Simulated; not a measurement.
The system is CrAs2.

```
As Cr
1.0
     4.42316   -1.59983    0.00000
     4.42316    1.59983    0.00000
    -3.71225    0.00000    6.40797
As Cr
4 2
Direct
  0.14904 0.14904 0.03561
  0.85096 0.85096 0.96439
  0.59577 0.59577 0.39680
  0.40423 0.40423 0.60320
  0.84563 0.84563 0.29843
  0.15437 0.15437 0.70157
```

The cell comes from a database or a generator and needn't be the stable form of this composition.

Alike in all runs: program unnamed; functional PBEsol; potentials or basis built-in PAW; cutoff 420 eV (not typed: the program's choice for these potentials); k mesh 8 × 8 × 4; occupations fermi-dirac, width 0.05 eV.

Only the start or the spin constraint differs. Which run ends lowest in energy?
A. collinear spin, ferromagnetic start of up to 0.75 μB; fixed moment 1.5
B. collinear spin, ferromagnetic start of up to 3.75 μB; fixed moment 7.5
C. collinear spin, ferromagnetic start of up to 1.5 μB; fixed moment 3
D. collinear spin, ferromagnetic start of up to 3 μB; fixed moment 6
E. collinear spin, program default start; fixed moment 0
F. collinear spin, ferromagnetic start of up to 2.25 μB; fixed moment 4.5

E.

```tsv
start	free energy over the lowest (meV/atom)	net moment (μB)	site or absolute moments (μB)	gap
collinear spin, ferromagnetic start of up to 3 μB; fixed moment 6	379.3	6.00	As +0.06, +0.05; Cr +2.47	-
collinear spin, ferromagnetic start of up to 0.75 μB; fixed moment 1.5	19.7	1.50	As -0.03, -0.04; Cr +0.78	-
collinear spin, ferromagnetic start of up to 4.5 μB; fixed moment 9	889.9	9.00	As +0.22, +0.27; Cr +3.12	-
collinear spin, ferromagnetic start of up to 2.25 μB; fixed moment 4.5	211.5	4.50	As +0.01, -0.02; Cr +2.03	-
collinear spin, program default start; fixed moment 0	0.0	0.00	-	-
collinear spin, ferromagnetic start of up to 1.5 μB; fixed moment 3	86.4	3.00	As -0.03, -0.05; Cr +1.49	-
collinear spin, ferromagnetic start of up to 6 μB; fixed moment 12	1699.4	12.00	As +0.44, +0.55; Cr +3.55	-
collinear spin, ferromagnetic start of up to 3.75 μB; fixed moment 7.5	603.2	7.50	As +0.13, +0.15; Cr +2.83	-
```

All polarised runs hold their moment fixed, so the table maps the energy against it. A still lower state may exist.

Timing: 8 timed runs behind this (PBEsol single point; inputs of 6 atoms) took 14 to 52 s of wall time each (median 35 s), on 2 threads of Arm Neoverse V1. Launch command: `dft run input.yaml --threads 2 --pin off --max-ram 5632MiB --backend cpu --events-out ev --progress --plain --runs-dir out`. The hosts were shared, and the program was a development build.
